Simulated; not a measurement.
# CH4BFOS: one molecule under many settings, part 2 of 2

Gaussian basis; the settings change from run to run. Earlier steps stand in the parts before.

## (6) PBE0/cc-pVTZ-DK

Options: D4 dispersion.

Input file in.yaml:

```yaml
crystal:
  periodic: [false, false, false]
  atoms:
    - {symbol: O, position_ang: [0.362785, 1.124364, -1.681254]}
    - {symbol: B, position_ang: [0.724685, 0.741924, -0.449276]}
    - {symbol: C, position_ang: [-0.038318, -0.473373, 0.232506]}
    - {symbol: F, position_ang: [-0.944768, -1.027514, -0.683238]}
    - {symbol: S, position_ang: [-0.860619, 0.085951, 1.720341]}
    - {symbol: H, position_ang: [-0.364414, 0.586212, -2.020680]}
    - {symbol: H, position_ang: [1.617500, 1.311183, 0.102111]}
    - {symbol: H, position_ang: [0.662284, -1.270738, 0.498047]}
    - {symbol: H, position_ang: [-1.070734, -1.124409, 2.264343]}
basis:
  gaussian: {orbitals: cc-pVTZ-DK}
hamiltonian: {xc: {name: PBE0}, dispersion: d4}
output: {forces: true}
```

Started as:

```console
$ dft run in.yaml --threads 2 --pin off --events-out ev --progress --plain --max-ram 4352MiB
```

Log, shortened:

```text
Functional definition: PBE0
  name "PBE0"
  cite "Adamo & Barone, J. Chem. Phys. 110, 6158 (1999) doi:10.1063/1.478522"
  cite "Perdew, Burke & Ernzerhof, Phys. Rev. Lett. 77, 3865 (1996) doi:10.1103/PhysRevLett.77.3865"
  parent pbe
[...]
1226 factors; their error is unknown
[...]
mean field -17405.03954407 eV, -639.6234056851 hartree, gradient 2.6e-5 eV, S^2 0.000000; 0 other end points of the search recorded, 0 dependent functions left out
[...]
reference -17405.03957113 eV, -639.6234066796 hartree; 24, 24 occupied and 186, 186 virtual orbitals, 1226 factors
Total energy: -17405.18335360 eV, -639.6286905879 hartree
Relativity: scalar
Atom 0 at     0.362785     1.124364    -1.681254 Å, force    -0.035035    -0.017172    -0.030773 eV/Å
Atom 1 at     0.724685     0.741924    -0.449276 Å, force    -0.019115    -0.023266     0.005484 eV/Å
Atom 2 at    -0.038318    -0.473373     0.232506 Å, force     0.075074    -0.084193    -0.133451 eV/Å
Atom 3 at    -0.944768    -1.027514    -0.683238 Å, force     0.025274     0.039249     0.015399 eV/Å
Atom 4 at    -0.860619     0.085951     1.720341 Å, force    -0.055339     0.090578     0.088574 eV/Å
Atom 5 at    -0.364414     0.586212    -2.020680 Å, force     0.051101     0.022730     0.047308 eV/Å
Atom 6 at     1.617500     1.311183     0.102111 Å, force    -0.016786    -0.003953    -0.016062 eV/Å
Atom 7 at     0.662284    -1.270738     0.498047 Å, force    -0.019667     0.024927     0.003746 eV/Å
Atom 8 at    -1.070734    -1.124409     2.264343 Å, force    -0.005507    -0.048901     0.019774 eV/Å
Dipole moment:     0.052039    -0.297915     0.073555 e Å
```

Wall time 4.8 s (2 threads of Arm Neoverse V2, shared host); peak memory 0.52 GiB.

Largest force 0.175 eV/Å, dipole 1.49 D.

## (7) B3LYP5/cc-pVTZ-DK

Set apart from the defaults: charge +1, multiplicity 2, atoms shaken by 0.15 Å.

Input file in.yaml:

```yaml
crystal:
  periodic: [false, false, false]
  atoms:
    - {symbol: O, position_ang: [0.443995, 1.118391, -1.557710]}
    - {symbol: B, position_ang: [0.706077, 0.802634, -0.388979]}
    - {symbol: C, position_ang: [-0.106589, -0.503045, 0.124922]}
    - {symbol: F, position_ang: [-0.720355, -1.226860, -0.919523]}
    - {symbol: S, position_ang: [-0.727177, 0.159785, 1.797078]}
    - {symbol: H, position_ang: [-0.343016, 0.438803, -1.840529]}
    - {symbol: H, position_ang: [1.602740, 1.227625, 0.109709]}
    - {symbol: H, position_ang: [0.640052, -1.434285, 0.279926]}
    - {symbol: H, position_ang: [-1.182868, -1.134271, 2.090163]}
basis:
  gaussian: {orbitals: cc-pVTZ-DK}
total_charge: 1
magnetization: {spin_polarized: true, initial_magnetization: 1}
hamiltonian: {xc: {name: B3LYP5}}
```

Same command.

Log, shortened:

```text
Functional definition: B3LYP5
  name "B3LYP5"
  cite "Stephens, Devlin, Chabalowski & Frisch, J. Phys. Chem. 98, 11623 (1994) doi:10.1021/j100096a001"
  cite "Becke, Phys. Rev. A 38, 3098 (1988) doi:10.1103/PhysRevA.38.3098"
  cite "Lee, Yang & Parr, Phys. Rev. B 37, 785 (1988) doi:10.1103/PhysRevB.37.785"
  cite "Vosko, Wilk & Nusair, Can. J. Phys. 58, 1200 (1980) doi:10.1139/p80-159"
[...]
1217 factors; their error is unknown
[...]
mean field -17399.86827734 eV, -639.4333651381 hartree, gradient 2.1e-5 eV, S^2 0.755203; 3 other end points of the search recorded, 0 dependent functions left out
reference -17399.86851378 eV, -639.4333738268 hartree; 24, 23 occupied and 186, 187 virtual orbitals, 1217 factors
Total energy: -17399.86851378 eV, -639.4333738268 hartree
Relativity: scalar
```

Run time: 12 s. Hardware: 2 threads of Arm Neoverse V2, shared host; peak memory 0.64 GiB.

⟨S²⟩ 0.755.

## (8) RPBE/pcseg-2

Input file in.yaml:

```yaml
crystal:
  periodic: [false, false, false]
  atoms:
    - {symbol: O, position_ang: [0.362785, 1.124364, -1.681254]}
    - {symbol: B, position_ang: [0.724685, 0.741924, -0.449276]}
    - {symbol: C, position_ang: [-0.038318, -0.473373, 0.232506]}
    - {symbol: F, position_ang: [-0.944768, -1.027514, -0.683238]}
    - {symbol: S, position_ang: [-0.860619, 0.085951, 1.720341]}
    - {symbol: H, position_ang: [-0.364414, 0.586212, -2.020680]}
    - {symbol: H, position_ang: [1.617500, 1.311183, 0.102111]}
    - {symbol: H, position_ang: [0.662284, -1.270738, 0.498047]}
    - {symbol: H, position_ang: [-1.070734, -1.124409, 2.264343]}
basis:
  gaussian: {orbitals: pcseg-2}
hamiltonian: {xc: {name: RPBE}}
```

The command is unchanged.

Log:

```text
Functional definition: RPBE
  name "RPBE"
  cite "Hammer, Hansen & Nørskov, Phys. Rev. B 59, 7413 (1999) doi:10.1103/PhysRevB.59.7413"
  cite "Perdew, Burke & Ernzerhof, Phys. Rev. Lett. 77, 3865 (1996) doi:10.1103/PhysRevLett.77.3865"
  parameter kappa = 0.804
  parameter beta = 0.06672455060314922
  exchange = rpbe_x(kappa = kappa, mu = beta*pi^2/3)
  correlation = pbe_c(beta = beta)
1105 factors; their error is unknown
mean field evaluation 1: about -17372.8033 eV, gradient 6.5e1 eV
mean field evaluation 2: about -17349.5320 eV, gradient 1.2e2 eV
mean field evaluation 4: about -17380.6699 eV, gradient 1.0e1 eV
mean field evaluation 8: about -17380.9052 eV, gradient 1.9e-1 eV
mean field evaluation 16: about -17380.8444 eV, gradient 2.1e-4 eV
mean field -17380.84443067 eV, -638.7342516676 hartree, gradient 6.8e-5 eV, S^2 0.000000; 0 other end points of the search recorded, 0 dependent functions left out
reference -17380.84447762 eV, -638.7342533928 hartree; 24, 24 occupied and 186, 186 virtual orbitals, 1105 factors
Total energy: -17380.84447762 eV, -638.7342533928 hartree
```

Run time: 2.3 s. Hardware: 2 threads of Arm Neoverse V2, shared host.

## (9) BHLYP/def2-mTZVPP

This run has density fitting with def2-universal-jkfit, D3(BJ) dispersion.

in.yaml: that of step 8 with these lines changed.

```diff
@@ -13,3 +13,4 @@
 basis:
-  gaussian: {orbitals: pcseg-2}
-hamiltonian: {xc: {name: RPBE}}
+  gaussian: {orbitals: def2-mTZVPP, fitting: {mean_field: def2-universal-jkfit}}
+hamiltonian: {xc: {name: BHLYP}, dispersion: d3bj}
+output: {forces: true}
```

Launched as before.

Log, shortened:

```text
Functional definition: BHLYP
  name "BHLYP"
  cite "Becke, J. Chem. Phys. 98, 1372 (1993) doi:10.1063/1.464304"
  cite "Becke, Phys. Rev. A 38, 3098 (1988) doi:10.1103/PhysRevA.38.3098"
  cite "Lee, Yang & Parr, Phys. Rev. B 37, 785 (1988) doi:10.1103/PhysRevB.37.785"
[...]
504 factors; integrals over basis functions are off by at most 1.6e0 eV
[...]
mean field -17378.55202124 eV, -638.6500071751 hartree, gradient 4.3e-5 eV, S^2 0.000000; 0 other end points of the search recorded, 0 dependent functions left out
[...]
reference -17378.55217768 eV, -638.6500129239 hartree; 24, 24 occupied and 109, 109 virtual orbitals, 504 factors
Total energy: -17378.79201072 eV, -638.6588266258 hartree
Atom 0 at     0.362785     1.124364    -1.681254 Å, force    -0.283641    -0.408063     0.211402 eV/Å
Atom 1 at     0.724685     0.741924    -0.449276 Å, force     0.096341     0.170158    -0.238880 eV/Å
Atom 2 at    -0.038318    -0.473373     0.232506 Å, force     0.370150    -0.219311    -0.223151 eV/Å
Atom 3 at    -0.944768    -1.027514    -0.683238 Å, force     0.134385     0.107442     0.147704 eV/Å
Atom 4 at    -0.860619     0.085951     1.720341 Å, force    -0.188748    -0.166863     0.283487 eV/Å
Atom 5 at    -0.364414     0.586212    -2.020680 Å, force     0.339451     0.273320     0.106083 eV/Å
Atom 6 at     1.617500     1.311183     0.102111 Å, force    -0.237872    -0.160759    -0.112165 eV/Å
Atom 7 at     0.662284    -1.270738     0.498047 Å, force    -0.242404     0.213967    -0.112651 eV/Å
Atom 8 at    -1.070734    -1.124409     2.264343 Å, force     0.012339     0.190109    -0.061829 eV/Å
Dipole moment:     0.082472    -0.297909     0.133468 e Å
```

It took 1.7 s on 2 threads of Arm Neoverse V2, shared host.

Largest force 0.540 eV/Å, dipole 1.62 D.

## (10) wPBEh/ANO-RCC-VTZP

Set apart from the defaults: multiplicity 3, atoms shaken by 0.03 Å.

Input file in.yaml:

```yaml
crystal:
  periodic: [false, false, false]
  atoms:
    - {symbol: O, position_ang: [0.369316, 1.123227, -1.637093]}
    - {symbol: B, position_ang: [0.741824, 0.767605, -0.446902]}
    - {symbol: C, position_ang: [-0.002403, -0.438416, 0.245544]}
    - {symbol: F, position_ang: [-0.956911, -1.021028, -0.721733]}
    - {symbol: S, position_ang: [-0.815506, 0.046400, 1.684090]}
    - {symbol: H, position_ang: [-0.359345, 0.588409, -2.020224]}
    - {symbol: H, position_ang: [1.620441, 1.293202, 0.083117]}
    - {symbol: H, position_ang: [0.654404, -1.279207, 0.515605]}
    - {symbol: H, position_ang: [-1.105276, -1.147364, 2.264792]}
basis:
  gaussian: {orbitals: ANO-RCC-VTZP}
magnetization: {spin_polarized: true, initial_magnetization: 2}
hamiltonian: {xc: {name: wPBEh}}
```

Launched as before.

Log, shortened:

```text
Functional definition: wPBEh
  name "wPBEh"
  cite "Heyd, Scuseria & Ernzerhof, J. Chem. Phys. 118, 8207 (2003) doi:10.1063/1.1564060"
  cite "Krukau, Vydrov, Izmaylov & Scuseria, J. Chem. Phys. 125, 224106 (2006) doi:10.1063/1.2404663"
  cite "Heyd & Scuseria, J. Chem. Phys. 120, 7274 (2004) doi:10.1063/1.1668634"
  cite "Ernzerhof & Perdew, J. Chem. Phys. 109, 3313 (1998) doi:10.1063/1.476928"
  cite "Perdew, Burke & Ernzerhof, Phys. Rev. Lett. 77, 3865 (1996) doi:10.1103/PhysRevLett.77.3865"
  parent pbe
[...]
1518 factors; their error is unknown
104 factors; integrals over basis functions are off by at most 1.5e-6 eV
[...]
mean field -17401.54110901 eV, -639.4948405681 hartree, gradient 4.8e-5 eV, S^2 2.008138; 3 other end points of the search recorded, 0 dependent functions left out
reference -17401.54117859 eV, -639.4948431248 hartree; 25, 23 occupied and 185, 187 virtual orbitals, 1518 factors
Total energy: -17401.54117859 eV, -639.4948431248 hartree
Relativity: scalar
```

Wall time 21 s (2 threads of Arm Neoverse V2, shared host); peak memory 0.86 GiB.

⟨S²⟩ 2.008.

## (11) All runs side by side

```
             level  charge  multiplicity               geometry  functions  energy (eV)   time
 B97M-V/def2-TZVPD       0             1                relaxed        236   -17377.919   14 s
     SPW92/pcseg-2       0             3   shaken, point charge        210   -17286.135  9.5 s
     B3LYP5/STO-3G      -1             2  relaxed, point charge         33   -17164.567  1.1 s
   B3LYP/def2-SVPD       0             1                 shaken        145   -17370.205   11 s
   PBE0/cc-pVTZ-DK       0             1                relaxed        210   -17405.183  4.8 s
 B3LYP5/cc-pVTZ-DK       1             2                 shaken        210   -17399.869   12 s
      RPBE/pcseg-2       0             1                relaxed        210   -17380.844  2.3 s
 BHLYP/def2-mTZVPP       0             1                relaxed        133   -17378.792  1.7 s
wPBEh/ANO-RCC-VTZP       0             3                 shaken        210   -17401.541   21 s
```

## (12) Results

The summary covers parts 1 to 2.

| quantity | value |
| --- | --- |
| runs | 9 |
| quickest | B3LYP5/STO-3G, 1.1 s |
| slowest | wPBEh/ANO-RCC-VTZP, 21 s |
| spread of total energies, same state and geometry | 27.3 eV |
| dipole, same state and geometry | 1.44 to 1.62 D |

What this shows: wPBEh/ANO-RCC-VTZP took 20 times as long as B3LYP5/STO-3G. The jobs differ in tasks and options as well as level. The totals spread over 27 eV; they can't be compared across methods or bases. Some of these runs are scalar-relativistic and others not, which shifts the totals of all-electron atoms past neon by eV; core potentials, where a basis has them, take the core out of the total altogether. At the PBE0-D4/def2-TZVP geometry and in the same state, runs without warnings or point charges leave forces up to 0.54 eV/Å (BHLYP/def2-mTZVPP), against 6.6 eV/Å where the atoms were moved. At that geometry and state the dipole changes by 12 % between the lowest and highest value.
